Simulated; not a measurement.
# A point defect in KF: I on a F site, part 3 of 3

A defect calculation: I on a F site in KF, supercell of 40 sites, in the charges +1, 0, -1.

DFT PBE, scalar-relativistic, plane waves, PAW. Earlier steps stand in the parts before.

### Step 14. Relaxing the defect, charge -1


input.yaml

```yaml
crystal:
  lattice:
    - [-2.7103322427, 5.4206644854, -8.1309967281]
    - [2.7103322427, 5.4206644854, 8.1309967281]
    - [8.1309967281, -5.4206644854, -2.7103322427]
  atoms:
    - { symbol: K, position: [0.633082621, 0.5218872954, 0.6549699164], spin: 0.143 }
    - { symbol: K, position: [0.2093155851, 0.4118336654, 0.6104694472] }
    - { symbol: K, position: [0.0881663346, 0.6986357818, 0.7974819197] }
    - { symbol: K, position: [0.8013642182, 0.5988461379, 0.3895305528] }
    - { symbol: K, position: [0.3544266255, 0.4524902273, 0.3069168528] }
    - { symbol: K, position: [0.6986357818, 0.9011538621, 0.6104694472] }
    - { symbol: K, position: [0.25, 0.75, 0.5] }
    - { symbol: K, position: [0.5988461379, 0.2093155851, 0.7974819197] }
    - { symbol: K, position: [0.1455733745, 0.0475097727, 0.6930831472] }
    - { symbol: K, position: [0.9781127046, 0.633082621, 0.1111953257], spin: 0.143 }
    - { symbol: K, position: [0.4700613527, 0.4700613527, 0.0], spin: 0.143 }
    - { symbol: K, position: [0.866917379, 0.9781127046, 0.3450300836], spin: 0.143 }
    - { symbol: K, position: [0.0475097727, 0.3544266255, 0.9019363982] }
    - { symbol: K, position: [0.4118336654, 0.8013642182, 0.2025180803] }
    - { symbol: K, position: [0.75, 0.25, 0.5] }
    - { symbol: K, position: [0.2906844149, 0.0881663346, 0.3895305528] }
    - { symbol: K, position: [0.0299386473, 0.0299386473, 0.0], spin: 0.143 }
    - { symbol: K, position: [0.5218872954, 0.866917379, 0.8888046743], spin: 0.143 }
    - { symbol: K, position: [0.9011538621, 0.2906844149, 0.2025180803] }
    - { symbol: K, position: [0.4524902273, 0.1455733745, 0.0980636018] }
    - { symbol: I, position: [0.75, 0.75, 0.0], spin: 0.143 }
    - { symbol: F, position: [0.2917312613, 0.6027632469, 0.9013391511] }
    - { symbol: F, position: [0.2082687387, 0.8972367531, 0.0986608489] }
    - { symbol: F, position: [0.8972367531, 0.7985759041, 0.6889680143] }
    - { symbol: F, position: [0.4461330372, 0.65254679, 0.5986798272] }
    - { symbol: F, position: [0.7985759041, 0.1096078898, 0.9013391511] }
    - { symbol: F, position: [0.3363750672, 0.9563413034, 0.7927163707] }
    - { symbol: F, position: [0.7014240959, 0.3903921102, 0.0986608489] }
    - { symbol: F, position: [0.25, 0.25, 0.0] }
    - { symbol: F, position: [0.0538669628, 0.84745321, 0.4013201728] }
    - { symbol: F, position: [0.6027632469, 0.7014240959, 0.3110319857] }
    - { symbol: F, position: [0.9563413034, 0.1636249328, 0.6199662362] }
    - { symbol: F, position: [0.1636249328, 0.5436586966, 0.2072836293] }
    - { symbol: F, position: [0.5, 0.0, 0.5] }
    - { symbol: F, position: [0.84745321, 0.4461330372, 0.7935862471] }
    - { symbol: F, position: [0.3903921102, 0.2917312613, 0.6889680143] }
    - { symbol: F, position: [0.1096078898, 0.2082687387, 0.3110319857] }
    - { symbol: F, position: [0.65254679, 0.0538669628, 0.2064137529] }
    - { symbol: F, position: [0.0, 0.5, 0.5] }
    - { symbol: F, position: [0.5436586966, 0.3363750672, 0.3800337638] }
  host:
    lattice:
      - [0.0, 2.7103322427, 2.7103322427]
      - [2.7103322427, 0.0, 2.7103322427]
      - [2.7103322427, 2.7103322427, 0.0]
    atoms:
      - { symbol: K, position: [0.0, 0.0, 0.0] }
      - { symbol: F, position: [0.5, 0.5, 0.5] }
total_charge: -1
basis:
  ecutwfc: 420
  xc_grid: 2
kpoints:
  mp_grid: { grid: [2, 2, 2], shift: [0.5, 0.5, 0.5] }
hamiltonian:
  xc: pbe
scf:
  occupations: { method: gaussian, width: 0.01 }
output:
  forces: true
  stress: false
  eigenvalues: true
  populations: true
  charged_corrections:
    defect_position: [0.75, 0.75, 0.0]
    epsilon: [[6.5394, 0.0, 0.0], [0.0, 6.5394, 0.0], [0.0, 0.0, 6.5394]]
magnetization:
  spin_polarized: true
relax:
  adjacent_minimum: "off"
  f_tol: 0.025
  max_steps: 45
```

Started as:

```sh
> dft run input.yaml --threads 4 --pin off --max-ram 6144MiB --backend cpu --events-out ev --progress --plain --runs-dir out
```

The program printed, shortened:

```text
Warning: RAYON_NUM_THREADS=4 ignored (pool sized by the plan → 4); use --threads N
[...]
Pseudopotentials: kind: paw
Pseudopotential: K, paw, valence charge 9, recommended cutoff 420 eV (normal), K.paw
Pseudopotential: I, paw, valence charge 17, recommended cutoff 420 eV (normal), I.paw
Pseudopotential: F, paw, valence charge 7, recommended cutoff 420 eV (normal), F.paw
Functional definition: PBE
[...]
Crystal: 40 atoms, lattice volume = 796.393 Å³
Basis set: ecut = 420 eV, 15555 PW (Γ), exchange–correlation on 144×144×144 points (8 copies of the dense FFT grid, shifted against one another)
[...]
WARN: the starting moments were not kept: the SCF closed with an absolute magnetisation of 2.7e-5 μB, where they sum to 1.001 μB in size (7 sites). That is at most 0.1 of that sum. Measured as dr2_m measures the in/out step, that magnetisation stands 2.3e-11 eV from none, at or under the [...]
relax step   1: F+E_penalty+E_count = -53670.94007175 eV  Δ(F+E_penalty+E_count) = +0.000e0 eV  max|allowed force component| = 2.980e-2 eV/Å  Δτ_max = 0.0000 Å  (11 SCF iters, dr2 threshold 1.56e-5 eV, accepted)
[...]
Starting moments: Σ|m| = 1.001 μB on 7 of 40 sites; this step starts from the density that it was given
[...]
spin=Collinear: Resta preconditioning applied to the charge; magnetization (m = ρ↑ − ρ↓) channel mixes plain (no charge-response kernel on spin).
[...]
SCF iter   7: F=-53670.938716 eV  HF=-53670.938716 eV  |F-HF|=2.51e-9  |Δ(HF+E_count)|=   1.91e-7  Δρ=8.61e-7 (↑8.61e-7 ↓8.59e-7)  dr2=2.52e-8  dr2_m=2.17e-12  M=0.000 μB ∫|m|=0.000 μB  ethr=3.02e-11  ⟨swp⟩=12.7  Hψ=5725  notcnv=0
```

### Step 15. More of the same log: I on a F site (b), charge -1, atoms relaxed at the host's cell

Output, continued, shortened:

```text
[...]
relax step   2: F+E_penalty+E_count = -53670.93871607 eV  Δ(F+E_penalty+E_count) = +1.356e-3 eV  max|allowed force component| = 6.361e-2 eV/Å  Δτ_max = 0.0172 Å  (7 SCF iters, rejected (line search))
[...]
relax step   3: F+E_penalty+E_count = -53670.94169423 eV  Δ(F+E_penalty+E_count) = -1.622e-3 eV  max|allowed force component| = 4.953e-3 eV/Å  Δτ_max = 0.0084 Å  (7 SCF iters, accepted)
SCF converged after 7 iterations
[...]
  F Makov-Payne    = -53670.598734  (F + E_corr1; no measured alignment; for a localised charge, not one spread in a band: unchecked)
  no potential alignment in this run, which stands beside a crystal: run the host's input off dft write-host-input, and read the two finished runs by dft place-levels (neither reads a slab, a wire or a sheet, whose cell leaves a vacuum)
--- Band table (eV; the first three rows and the last of 6) ---
[...]
```

### Step 16. The log goes on: I on a F site (b), charge -1, atoms relaxed at the host's cell

Output, continued, shortened:

```text
[...]
--- Relaxed structure (3 steps of the walk, 2 accepted, 0 SCFs on fresh bases) ---
  F+E_penalty+E_count = -53670.94169423 eV   max|allowed force component| = 4.953e-3 eV/Å
  atoms:
    - { symbol: K, position: [0.6330929821906393, 0.5215256760602162, 0.6546186582508553] }
    - { symbol: K, position: [0.20923700901038378, 0.41184747959366325, 0.6101932976713627] }
[...]
    27      F      7.7836    -0.0000
    28      F      7.7900    -0.0000
    29      F      7.7849     0.0000
    30      F      7.7836    -0.0000
    31      F      7.7868    -0.0000
    32      F      7.7868    -0.0000
    33      F      7.7833     0.0000
    34      F      7.7849     0.0000
    35      F      7.7836    -0.0000
    36      F      7.7836    -0.0000
    37      F      7.7849     0.0000
    38      F      7.7833     0.0000
    39      F      7.7868    -0.0000
  spilling = 0.004865 (of n_electrons = 331.000000)
```

It took 33 s on 4 threads of an x86-64 CPU, shared host; peak memory 3 GiB.

Step by step:

```
step  energy from step 1 (eV/cell)  largest force component (eV/Å)
   1                        0.0000                          0.0298
  2x                        0.0014                          0.0636
   3                       -0.0016                          0.0050
```

Step 1 is the start. 1 step was tried and not accepted (marked x).

The largest move, 0.01 Å, is shared by several atoms, F22 among them.

### Step 17. Putting the energies together

| charge | E(defect cell) - E(host) (eV) | image and alignment correction (eV) | over the neutral state, Fermi level at the valence top (eV) | formation energy (eV) | moment over the host's (μB) | largest move (Å) | neighbours |
| --- | --- | --- | --- | --- | --- | --- | --- |
| +1 | -6705.251 | 0.646 | -0.471 | 3.88 | 1.00 | 0.44 | 2 K at 3.06 Å, 4 K at 3.15 Å |
| 0 | -6702.962 | 0.000 | 0.000 | 4.35 | 0.00 | 0.40 | 2 K at 3.04 Å, 4 K at 3.11 Å |
| -1 | -6694.885 | -0.134 | 6.771 | 11.12 | 0.00 | 0.40 | 2 K at 3.04 Å, 4 K at 3.11 Å |

Atoms are taken from and returned to the elements' standard states: F -805.594 eV, I -7512.908 eV an atom at this level. Charged cells are corrected for image charges with the static dielectric tensor and aligned with the host's potential at far atoms (dft place-levels); the valence top of the host lies at 1.173 eV on the runs' scale, and no band-filling term is added.

```
Fermi level (eV)  charge +1  charge 0  charge -1
            0.00       3.88      4.35      11.12
            1.49       5.37      4.35       9.63
            2.98       6.86      4.35       8.14
            4.47       8.35      4.35       6.65
            5.96       9.84      4.35       5.16
```

### Step 18. Results

What follows sums up all 3 parts. Changes of volume or cell count from the first structure of part 1.

| quantity | value |
| --- | --- |
| relaxed cell (conventional) | a = 5.421 Å, b = 5.421 Å, c = 5.421 Å, α = 90.00°, β = 90.00°, γ = 90.00° |
| space group (0.01 Å) | Fm-3m (No. 225) |
| volume | 19.91 Å³/atom |
| formation energy (elements from runs with the same settings, not shown) | -2.71 eV/atom |
| host gap | 5.96 eV |
| formation energy, neutral | 4.35 eV |
| nearest atoms after relaxation, one image of each, neutral | 2 K at 3.04 Å, 4 K at 3.11 Å |
| level (+1/0) above the valence top | 0.47 eV |
| level (0/-1) above the valence top | 6.77 eV (outside the gap) |

Relaxation raised the volume by 6.5 %. The neutral defect costs 4.35 eV against the elements. Spin polarisation was off in the neutral run, so a moment could not show there. Among the charges computed the stable one is +1 at the valence top, changing to 0 at 0.47 eV, in a gap of 5.96 eV. In charge -1 the extra carrier would gain by moving to a band edge of the host at this level and cell size; a small cell and a semilocal functional both favour that, so a real bound level isn't ruled out. The alignment term, up to 0.48 eV here, is marked as doubtful by the program in a cell of this size. Levels are placed in the host's Kohn-Sham gap, which is usually too small at this level and squeezes them. With 40 host sites the defect feels its images, so energies are good to tenths of an eV at best. A distortion of lower symmetry was not tried. Starting moments were lost in some runs. Spin-orbit coupling is left out, which matters for the bands of I.
